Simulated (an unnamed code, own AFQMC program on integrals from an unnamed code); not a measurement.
**YSi+ (singlet): AFQMC on the coupled-cluster ladder, def2-TZVP**

How near does AFQMC come to the top of the ladder for YSi+ (singlet)?

Computed with the unnamed code, Gaussian basis, and an in-house AFQMC program on its integrals; all values are calculated. Level: def2-TZVP, frozen cores.

The runs, in order: CCSD(T) on RHF; PBE (unrestricted); CCSDT(Q) on RHF; r2SCAN (unrestricted); PBE0 (unrestricted); B3LYP (unrestricted); wB97M-V (unrestricted); B2PLYP (unrestricted); Phaseless AFQMC, CISD trial on RHF; UHF; CCSD(T) on UHF; CCSDT(Q) on UHF; Phaseless AFQMC, CISD trial on UHF.

1 further run of the same task is left out (it didn't finish).

**1. The system**

The geometry is a PBE0/def2-TZVP stationary point (not a proven minimum) of the parent state, kept for this charge and spin. No spin-orbit coupling is included. Elements past krypton take def2 core potentials.

2 atoms, charge 1, spin multiplicity 1.

Atoms are counted from 1 here; the program's logs count them from 0.

Bond lengths: Y1–Si2 2.649 Å.

**2. CCSD(T) on RHF**

Input file in.yaml:

```yaml
crystal:
  periodic: [false, false, false]
  atoms:
    - {symbol: Y, position_ang: [0.000000, 0.000000, 0.000000]}
    - {symbol: Si, position_ang: [0.000000, 0.000000, 2.649000]}
basis:
  gaussian: {orbitals: def2-TZVP}
total_charge: 1
magnetization: {spin_polarized: false}
correlation: {method: ccsd_t, electrons: outside_noble_gas, hamiltonian_folder: ham}
```

The run is started by

```bash
dft run in.yaml --threads 1 --pin off --events-out ev --progress --plain --max-ram 24576MiB --backend cuda --devices 0, --max-vram 18GiB
```

The program printed, shortened:

```text
Functional definition: HF
  name "HF"
  cite "Fock, Z. Phys. 61, 126 (1930) doi:10.1007/BF01340294"
  parent pbe
[...]
579 factors; integrals over basis functions are off by at most 1.0e-3 eV
[...]
mean field -8883.40238354 eV, -326.4590162087 hartree, gradient 2.7e-6 eV, S^2 0.000000; 17 other end points of the search recorded, 0 dependent functions left out; unrestricted orbitals would lower it
[...]
determinant -8883.40238354 eV, -326.4590162087 hartree, with singles and doubles -8887.63153033 eV, -326.6144344865 hartree
determinant -8882.23113407 eV, -326.4159735846 hartree, with singles and doubles -8885.94248159 eV, -326.5523630902 hartree
determinant -8882.17595234 eV, -326.4139456933 hartree, with singles and doubles -8886.92906429 eV, -326.5886193357 hartree
determinant -8880.85662558 eV, -326.3654613292 hartree, with singles and doubles -8884.74297655 eV, -326.5082820929 hartree
determinant -8880.13986021 eV, -326.3391206879 hartree, with singles and doubles -8883.40066960 eV, -326.4589532227 hartree
determinant -8879.13176923 eV, -326.3020740277 hartree, with singles and doubles -8882.43358006 eV, -326.4234133375 hartree
unrestricted determinant -8884.93074433 eV, -326.5151824318 hartree, S^2 1.9634
9 core orbitals not correlated: weight in the atoms' cores, before any rotation towards them, 0.999 or more for the frozen orbitals, at most 0.001 for the correlated occupied ones
reference -8883.40238354 eV, -326.4590162087 hartree; 3, 3 occupied and 65, 65 virtual orbitals, 579 factors
second order -3.57371427 eV of doubles, -0.00000000 eV of singles
cycle   1  -4.14440990 eV  change   -7.2e-2 eV  update   3.0e-2
[...]
cycle  16  -4.17556017 eV  change    1.8e-6 eV  update   5.5e-6
perturbative correction -0.34849001 eV, -0.0128067717 hartree
Total energy: -8887.92643372 eV, -326.6252719863 hartree
```

Run time: 18 s. Hardware: 1 × NVIDIA H100 80GB HBM3 with 1 thread of AMD EPYC 7R13 (Zen 3), shared host; peak host memory 1.7 GiB.

From the report: correlation -4.5241 eV; T1 0.039; largest double amplitude 0.12.

This run also writes the integrals to the folder ham.

**3. PBE (unrestricted)**

in.yaml: that of step 2 with these lines changed.

```diff
@@ -8,3 +8,4 @@
 total_charge: 1
-magnetization: {spin_polarized: false}
-correlation: {method: ccsd_t, electrons: outside_noble_gas, hamiltonian_folder: ham}
+magnetization: {spin_polarized: true, initial_magnetization: 0}
+hamiltonian: {xc: {name: PBE}}
+output: {orbitals: {seedname: orbitals}}
```

The run is started by

```bash
dft run in.yaml --threads 1 --pin off --events-out ev --progress --plain --max-ram 8192MiB --backend cpu
```

The program printed, shortened:

```text
Functional definition: PBE
  name "PBE"
  cite "Perdew, Burke & Ernzerhof, Phys. Rev. Lett. 77, 3865 (1996) doi:10.1103/PhysRevLett.77.3865"
  parent pbe
[...]
588 factors; their error is unknown
[...]
mean field -8906.63999104 eV, -327.3129825333 hartree, gradient 1.6e-5 eV, S^2 1.057590; 21 other end points of the search recorded, 0 dependent functions left out
reference -8906.64002818 eV, -327.3129838983 hartree; 12, 12 occupied and 65, 65 virtual orbitals, 588 factors
Total energy: -8906.64002818 eV, -327.3129838983 hartree
```

Run time: 30 s. Hardware: 1 thread of AMD EPYC 7R13 (Zen 3), shared host; peak memory 1.7 GiB.

From the report: ⟨S²⟩ of the determinant 1.058 (pure singlet: 0.00). The determinant is far from a pure spin state, so its energy mixes those of several spin states (harmless only where they are near-degenerate, as at dissociation).

**4. CCSDT(Q) on RHF**

Input file in.yaml:

```yaml
crystal:
  periodic: [false, false, false]
  atoms:
    - {symbol: Y, position_ang: [0.000000, 0.000000, 0.000000]}
    - {symbol: Si, position_ang: [0.000000, 0.000000, 2.649000]}
basis:
  gaussian: {orbitals: def2-TZVP}
total_charge: 1
magnetization: {spin_polarized: false}
correlation: {method: ccsdt_q, electrons: outside_noble_gas}
```

The run is started by

```bash
dft run in.yaml --threads 1 --pin off --events-out ev --progress --plain --max-ram 24576MiB --backend cuda --devices 0, --max-vram 18GiB
```

The program printed, shortened:

```text
Functional definition: HF
  name "HF"
  cite "Fock, Z. Phys. 61, 126 (1930) doi:10.1007/BF01340294"
  parent pbe
[...]
1023 factors; integrals over basis functions are off by at most 1.7e-7 eV
[...]
mean field -8883.40238316 eV, -326.4590161945 hartree, gradient 4.2e-6 eV, S^2 0.000000; 18 other end points of the search recorded, 0 dependent functions left out; unrestricted orbitals would lower it
[...]
determinant -8883.40238316 eV, -326.4590161945 hartree, with singles and doubles -8887.63154581 eV, -326.6144350556 hartree
determinant -8882.23113450 eV, -326.4159736003 hartree, with singles and doubles -8885.94249850 eV, -326.5523637116 hartree
determinant -8882.17595376 eV, -326.4139457457 hartree, with singles and doubles -8886.92907519 eV, -326.5886197364 hartree
determinant -8880.85662836 eV, -326.3654614315 hartree, with singles and doubles -8884.74262408 eV, -326.5082691400 hartree
determinant -8880.13986163 eV, -326.3391207398 hartree, with singles and doubles -8883.40068747 eV, -326.4589538793 hartree
determinant -8879.13177418 eV, -326.3020742093 hartree, with singles and doubles -8882.43360996 eV, -326.4234144364 hartree
unrestricted determinant -8884.93074781 eV, -326.5151825597 hartree, S^2 1.9634
9 core orbitals not correlated: weight in the atoms' cores, before any rotation towards them, 0.999 or more for the frozen orbitals, at most 0.001 for the correlated occupied ones
reference -8883.40238316 eV, -326.4590161945 hartree; 3, 3 occupied and 65, 65 virtual orbitals, 1023 factors
second order -3.57374009 eV of doubles, -0.00000000 eV of singles
cycle   1  -3.83504544 eV  change   -2.6e-1 eV  update   1.4e-1
[...]
cycle  48  -4.59092458 eV  change   -4.6e-7 eV  update   3.8e-7
perturbative correction -0.07986496 eV, -0.0029349832 hartree
Total energy: -8888.07317270 eV, -326.6306645442 hartree
```

It took 24 s on 1 × NVIDIA H100 80GB HBM3 with 1 thread of AMD EPYC 7R13 (Zen 3), shared host; peak host memory 1.7 GiB.

From the report: correlation -4.6708 eV; T1 0.043; largest double amplitude 0.37.

**5. r2SCAN (unrestricted)**

in.yaml: that of step 4 with these lines changed.

```diff
@@ -8,3 +8,3 @@
 total_charge: 1
-magnetization: {spin_polarized: false}
-correlation: {method: ccsdt_q, electrons: outside_noble_gas}
+magnetization: {spin_polarized: true, initial_magnetization: 0}
+hamiltonian: {xc: {name: r2SCAN}}
```

The run is started by

```bash
dft run in.yaml --threads 1 --pin off --events-out ev --progress --plain --max-ram 8192MiB --backend cpu
```

The program printed, shortened:

```text
Functional definition: r2SCAN
  name "r2SCAN"
  cite "Furness, Kaplan, Ning, Perdew & Sun, J. Phys. Chem. Lett. 11, 8208 (2020) doi:10.1021/acs.jpclett.0c02405"
  cite "Furness, Kaplan, Ning, Perdew & Sun, J. Phys. Chem. Lett. 11, 9248 (2020) doi:10.1021/acs.jpclett.0c03077"
  parent r2scan
[...]
588 factors; their error is unknown
[...]
mean field -8910.05190694 eV, -327.4383681299 hartree, gradient 6.0e-6 eV, S^2 1.136557; 22 other end points of the search recorded, 0 dependent functions left out
reference -8910.05192360 eV, -327.4383687423 hartree; 12, 12 occupied and 65, 65 virtual orbitals, 588 factors
Total energy: -8910.05192360 eV, -327.4383687423 hartree
```

Wall time 88 s (1 thread of AMD EPYC 7R13 (Zen 3), shared host); peak memory 1.7 GiB.

From the report: ⟨S²⟩ of the determinant 1.137 (pure singlet: 0.00). The determinant is far from a pure spin state, so its energy mixes those of several spin states (harmless only where they are near-degenerate, as at dissociation).

**6. PBE0 (unrestricted)**

in.yaml: that of step 5 with these lines changed.

```diff
@@ -9,2 +9,3 @@
 magnetization: {spin_polarized: true, initial_magnetization: 0}
-hamiltonian: {xc: {name: r2SCAN}}
+hamiltonian: {xc: {name: PBE0}}
+output: {orbitals: {seedname: orbitals}}
```

The command is unchanged.

The program printed, shortened:

```text
Functional definition: PBE0
  name "PBE0"
  cite "Adamo & Barone, J. Chem. Phys. 110, 6158 (1999) doi:10.1063/1.478522"
  cite "Perdew, Burke & Ernzerhof, Phys. Rev. Lett. 77, 3865 (1996) doi:10.1103/PhysRevLett.77.3865"
  parent pbe
[...]
650 factors; their error is unknown
[...]
mean field -8906.74490204 eV, -327.3168379415 hartree, gradient 1.2e-5 eV, S^2 1.051956; 15 other end points of the search recorded, 0 dependent functions left out
reference -8906.74492993 eV, -327.3168389664 hartree; 12, 12 occupied and 65, 65 virtual orbitals, 650 factors
Total energy: -8906.74492993 eV, -327.3168389664 hartree
```

It took 30 s on 1 thread of AMD EPYC 7R13 (Zen 3), shared host; peak memory 1.7 GiB.

From the report: ⟨S²⟩ of the determinant 1.052 (pure singlet: 0.00). The determinant is far from a pure spin state, so its energy mixes those of several spin states (harmless only where they are near-degenerate, as at dissociation).

**7. B3LYP (unrestricted)**

in.yaml: that of step 6 with these lines changed.

```diff
@@ -9,3 +9,2 @@
 magnetization: {spin_polarized: true, initial_magnetization: 0}
-hamiltonian: {xc: {name: PBE0}}
-output: {orbitals: {seedname: orbitals}}
+hamiltonian: {xc: {name: B3LYP}}
```

The command is unchanged.

The program printed, shortened:

```text
Functional definition: B3LYP
  name "B3LYP"
  cite "Stephens, Devlin, Chabalowski & Frisch, J. Phys. Chem. 98, 11623 (1994) doi:10.1021/j100096a001"
  cite "Becke, Phys. Rev. A 38, 3098 (1988) doi:10.1103/PhysRevA.38.3098"
  cite "Lee, Yang & Parr, Phys. Rev. B 37, 785 (1988) doi:10.1103/PhysRevB.37.785"
  cite "Vosko, Wilk & Nusair, Can. J. Phys. 58, 1200 (1980) doi:10.1139/p80-159"
[...]
628 factors; their error is unknown
[...]
mean field -8911.24169152 eV, -327.4820919067 hartree, gradient 3.6e-6 eV, S^2 1.033606; 23 other end points of the search recorded, 0 dependent functions left out
reference -8911.24188697 eV, -327.4820990896 hartree; 12, 12 occupied and 65, 65 virtual orbitals, 628 factors
Total energy: -8911.24188697 eV, -327.4820990896 hartree
```

Wall time 39 s (1 thread of AMD EPYC 7R13 (Zen 3), shared host); peak memory 1.7 GiB.

From the report: ⟨S²⟩ of the determinant 1.034 (pure singlet: 0.00). The determinant is far from a pure spin state, so its energy mixes those of several spin states (harmless only where they are near-degenerate, as at dissociation).

**8. wB97M-V (unrestricted)**

in.yaml: that of step 7 with these lines changed.

```diff
@@ -9,2 +9,3 @@
 magnetization: {spin_polarized: true, initial_magnetization: 0}
-hamiltonian: {xc: {name: B3LYP}}
+hamiltonian: {xc: {name: wB97M-V}}
+output: {orbitals: {seedname: orbitals}}
```

Same command.

The program printed, shortened:

```text
Functional definition: wB97M-V
  name "wB97M-V"
  cite "Mardirossian & Head-Gordon, J. Chem. Phys. 144, 214110 (2016) doi:10.1063/1.4952647"
  cite "Becke, J. Chem. Phys. 107, 8554 (1997) doi:10.1063/1.475007"
  cite "Vydrov & Van Voorhis, J. Chem. Phys. 133, 244103 (2010) doi:10.1063/1.3521275"
  # Of w^i u^j: cxij and so on, Table III.
[...]
  gx(w, u) = 1 - cx + cx01*u + cx10*w
  gss(w, u) = css00 + css04*u^4 + css10*w + css20*w^2 + css43*w^4*u^3
  gos(w, u) = cos00 + cos10*w + (cos20 + cos21*u)*w^2 + (cos60 + cos61*u)*w^6
[...]
      + integral(e_c_pw_mod_opposite_spin*gos(b97_w_opposite, b97_u_opposite)) + vv10(b, c)
601 factors; their error is unknown
148 factors; integrals over basis functions are off by at most 1.2e-4 eV
[...]
mean field -8907.47428530 eV, -327.3436422819 hartree, gradient 1.9e-5 eV, S^2 1.003077; 15 other end points of the search recorded, 0 dependent functions left out
reference -8907.47433029 eV, -327.3436439351 hartree; 12, 12 occupied and 65, 65 virtual orbitals, 601 factors
Total energy: -8907.47433029 eV, -327.3436439351 hartree
```

Wall time 78 s (1 thread of AMD EPYC 7R13 (Zen 3), shared host); peak memory 1.7 GiB.

From the report: ⟨S²⟩ of the determinant 1.003 (pure singlet: 0.00). The determinant is far from a pure spin state, so its energy mixes those of several spin states (harmless only where they are near-degenerate, as at dissociation).

**9. B2PLYP (unrestricted)**

in.yaml: that of step 8 with these lines changed.

```diff
@@ -9,3 +9,3 @@
 magnetization: {spin_polarized: true, initial_magnetization: 0}
-hamiltonian: {xc: {name: wB97M-V}}
-output: {orbitals: {seedname: orbitals}}
+hamiltonian: {xc: {name: B2PLYP}}
+correlation: {electrons: outside_noble_gas}
```

Launched as before.

The program printed, shortened:

```text
Functional definition: B2PLYP
  name "B2PLYP"
  cite "Grimme, J. Chem. Phys. 124, 034108 (2006) doi:10.1063/1.2148954"
  cite "Becke, Phys. Rev. A 38, 3098 (1988) doi:10.1103/PhysRevA.38.3098"
  cite "Lee, Yang & Parr, Phys. Rev. B 37, 785 (1988) doi:10.1103/PhysRevB.37.785"
[...]
579 factors; integrals over basis functions are off by at most 1.0e-3 eV
[...]
mean field -8902.10758433 eV, -327.1464196589 hartree, gradient 2.8e-6 eV, S^2 1.689824; 21 other end points of the search recorded, 0 dependent functions left out
9 core orbitals not correlated: weight in the atoms' cores, before any rotation towards them, 0.999 or more for the frozen orbitals, at most 0.001 for the correlated occupied ones
reference -8902.10770639 eV, -327.1464241444 hartree; 3, 3 occupied and 65, 65 virtual orbitals, 579 factors
second order -3.31298694 eV of doubles, -0.00000000 eV of singles
Total energy: -8903.00221286 eV, -327.1792966510 hartree
```

Run time: 61 s. Hardware: 1 thread of AMD EPYC 7R13 (Zen 3), shared host; peak memory 1.7 GiB.

From the report: ⟨S²⟩ of the determinant 1.690 (pure singlet: 0.00). The determinant is far from a pure spin state, so its energy mixes those of several spin states (harmless only where they are near-degenerate, as at dissociation).

**10. Phaseless AFQMC, CISD trial on RHF**

It reads the integrals that the CCSD(T) run on this determinant wrote.

The run is started by

```bash
afqmc ham --method phaseless --trial cisd --walkers 4000 --populations 20 --least-time 60 --time-step 0.005 --steps-per-block 50 --equilibration-blocks 40 --max-blocks 4000 --target-error 0.00015 --factor-cut 1e-05 --seed 4006 --release-times 0.24,0.51,0.99,1.62,2.4 --release-step 0.03 --release-every 3 --taylor-order 6
```

The program printed:

```text
orbitals 68  electrons 3 3  factors 516 of 579
reference energy -326.45901621 Eh
CCSD correlation -0.15344900 Eh in 19 cycles, weight of the determinant in the CISD state 0.8150
energy of the start -326.612461 Eh
 block  time / (1/Eh)  mean weight  energy / Eh
     1     0.250  1.0000  -326.611345
     2     0.500  0.9999  -326.611952
     3     0.750  1.0000  -326.613211
     4     1.000  1.0001  -326.614399
     5     1.250  1.0001  -326.615732
     6     1.500  1.0000  -326.617015
     7     1.750  0.9998  -326.617945
     8     2.000  0.9999  -326.618866
     9     2.250  1.0000  -326.620662
    10     2.500  1.0001  -326.620835
    15     3.750  1.0000  -326.624310
    22     5.500  1.0000  -326.626160
    29     7.250  1.0000  -326.624834
    36     9.000  1.0000  -326.625380
    43    10.750  0.9998  -326.624009
    50    12.500  0.9999  -326.622878
    57    14.250  0.9999  -326.625486
    64    16.000  1.0000  -326.624852
    71    17.750  0.9997  -326.625598
    78    19.500  1.0000  -326.624303
    85    21.250  1.0003  -326.625179
    92    23.000  1.0003  -326.624526
    99    24.750  1.0003  -326.625728
   106    26.500  0.9999  -326.623576
   113    28.250  0.9999  -326.625406
   120    30.000  1.0002  -326.624030
   127    31.750  0.9998  -326.624068
   134    33.500  0.9996  -326.624120
   141    35.250  1.0001  -326.625829
   148    37.000  0.9999  -326.623586
   155    38.750  1.0003  -326.624800
   162    40.500  1.0002  -326.623462
   169    42.250  1.0001  -326.624771
   176    44.000  0.9998  -326.626392
   183    45.750  1.0001  -326.625199
   190    47.500  0.9997  -326.626027
   197    49.250  1.0000  -326.624344
   204    51.000  1.0000  -326.623409
   211    52.750  0.9997  -326.623721
   218    54.500  1.0003  -326.625522
   225    56.250  0.9995  -326.625391
   232    58.000  1.0000  -326.624412
   239    59.750  0.9999  -326.624663
   246    61.500  1.0001  -326.625173
   253    63.250  0.9998  -326.623493
   260    65.000  1.0000  -326.624712
   267    66.750  1.0002  -326.625923
   274    68.500  1.0000  -326.624215
   281    70.250  1.0003  -326.625343
   288    72.000  1.0002  -326.624674
error from the spread of 20 populations
released: time / (1/Eh)  energy / Eh  error  mean overlap
  0.24  -326.625361  0.000155  0.9997
  0.51  -326.626115  0.000141  1.0001
  0.99  -326.626955  0.000128  0.9993
  1.62  -326.627731  0.000170  1.0012
  2.40  -326.628645  0.000304  1.0036
energy -326.624656 +/- 0.000156 Eh
```

Hardware: 1 × NVIDIA H100 80GB HBM3 with 2 threads of AMD EPYC 7R13 (Zen 3), shared host.

Energy -8887.9097 ± 0.0042 eV. Caveats: constraint bias not in the error.

**11. UHF**

in.yaml: that of step 9 with these lines changed.

```diff
@@ -9,3 +9,3 @@
 magnetization: {spin_polarized: true, initial_magnetization: 0}
-hamiltonian: {xc: {name: B2PLYP}}
-correlation: {electrons: outside_noble_gas}
+hamiltonian: {xc: hf}
+output: {orbitals: {seedname: orbitals}}
```

The run is started by

```bash
dft run in.yaml --threads 1 --pin off --events-out ev --progress --plain --max-ram 24576MiB --backend cuda --devices 0, --max-vram 18GiB
```

The program printed, shortened:

```text
Functional definition: HF
  name "HF"
  cite "Fock, Z. Phys. 61, 126 (1930) doi:10.1007/BF01340294"
  parent pbe
[...]
767 factors; their error is unknown
[...]
mean field -8884.93055310 eV, -326.5151754043 hartree, gradient 7.2e-6 eV, S^2 1.963444; 30 other end points of the search recorded, 0 dependent functions left out
reference -8884.93055310 eV, -326.5151754043 hartree; 12, 12 occupied and 65, 65 virtual orbitals, 767 factors
Total energy: -8884.93055310 eV, -326.5151754043 hartree
```

Wall time 14 s (1 × NVIDIA H100 80GB HBM3 with 1 thread of AMD EPYC 7R13 (Zen 3), shared host); peak host memory 1.7 GiB.

From the report: ⟨S²⟩ of the determinant 1.963 (pure singlet: 0.00). The determinant is far from a pure spin state, so its energy mixes those of several spin states (harmless only where they are near-degenerate, as at dissociation).

**12. CCSD(T) on UHF**

in.yaml: that of step 11 with these lines changed.

```diff
@@ -9,3 +9,2 @@
 magnetization: {spin_polarized: true, initial_magnetization: 0}
-hamiltonian: {xc: hf}
-output: {orbitals: {seedname: orbitals}}
+correlation: {method: ccsd_t, electrons: outside_noble_gas, hamiltonian_folder: ham}
```

Launched as before.

The program printed, shortened:

```text
Functional definition: HF
  name "HF"
  cite "Fock, Z. Phys. 61, 126 (1930) doi:10.1007/BF01340294"
  parent pbe
[...]
579 factors; integrals over basis functions are off by at most 1.0e-3 eV
[...]
mean field -8884.93074434 eV, -326.5151824323 hartree, gradient 2.9e-6 eV, S^2 1.963443; 69 other end points of the search recorded, 0 dependent functions left out
determinant -8884.93074434 eV, -326.5151824323 hartree, with singles and doubles -8887.77641922 eV, -326.6197590552 hartree
determinant -8884.82027907 eV, -326.5111229083 hartree, with singles and doubles -8887.89457151 eV, -326.6241010718 hartree
determinant -8884.73737345 eV, -326.5080761829 hartree, with singles and doubles -8887.55910367 eV, -326.6117728558 hartree
determinant -8884.59880679 eV, -326.5029839521 hartree, with singles and doubles -8887.61327752 eV, -326.6137637081 hartree
[...]
determinant -8883.79898132 eV, -326.4735909082 hartree, with singles and doubles -8887.55127957 eV, -326.6114853255 hartree
determinant -8883.40238354 eV, -326.4590162087 hartree, with singles and doubles -8887.57794314 eV, -326.6124651938 hartree
9 core orbitals not correlated: weight in the atoms' cores, before any rotation towards them, 0.999 or more for the frozen orbitals, at most 0.001 for the correlated occupied ones
reference -8884.29272949 eV, -326.4917358187 hartree; 3, 3 occupied and 65, 65 virtual orbitals, 579 factors
second order -3.13604619 eV of doubles, -0.00000000 eV of singles
cycle   1  -3.71933508 eV  change   -3.7e-6 eV  update   1.3e-4
[...]
cycle   6  -3.71932945 eV  change   -8.7e-7 eV  update   5.3e-6
perturbative correction -0.31824294 eV, -0.0116952123 hartree
WARN: the results are in doubt because among natural orbitals full CI differs from the method by +0.327 eV
Total energy: -8888.33030188 eV, -326.6401138673 hartree
In doubt: among natural orbitals full CI differs from the method by +0.327 eV
```

It took 34 s on 1 × NVIDIA H100 80GB HBM3 with 1 thread of AMD EPYC 7R13 (Zen 3), shared host; peak host memory 1.7 GiB.

From the report: ⟨S²⟩ of the determinant 1.091 (pure singlet: 0.00); correlation -4.0376 eV; T1 0.043; largest double amplitude 0.13. The determinant is far from a pure spin state, so its energy mixes those of several spin states (harmless only where they are near-degenerate, as at dissociation). The program marks this result as in doubt; its last lines say why.

This run also writes the integrals to the folder ham.

(Part 1 of 2 ends here.)
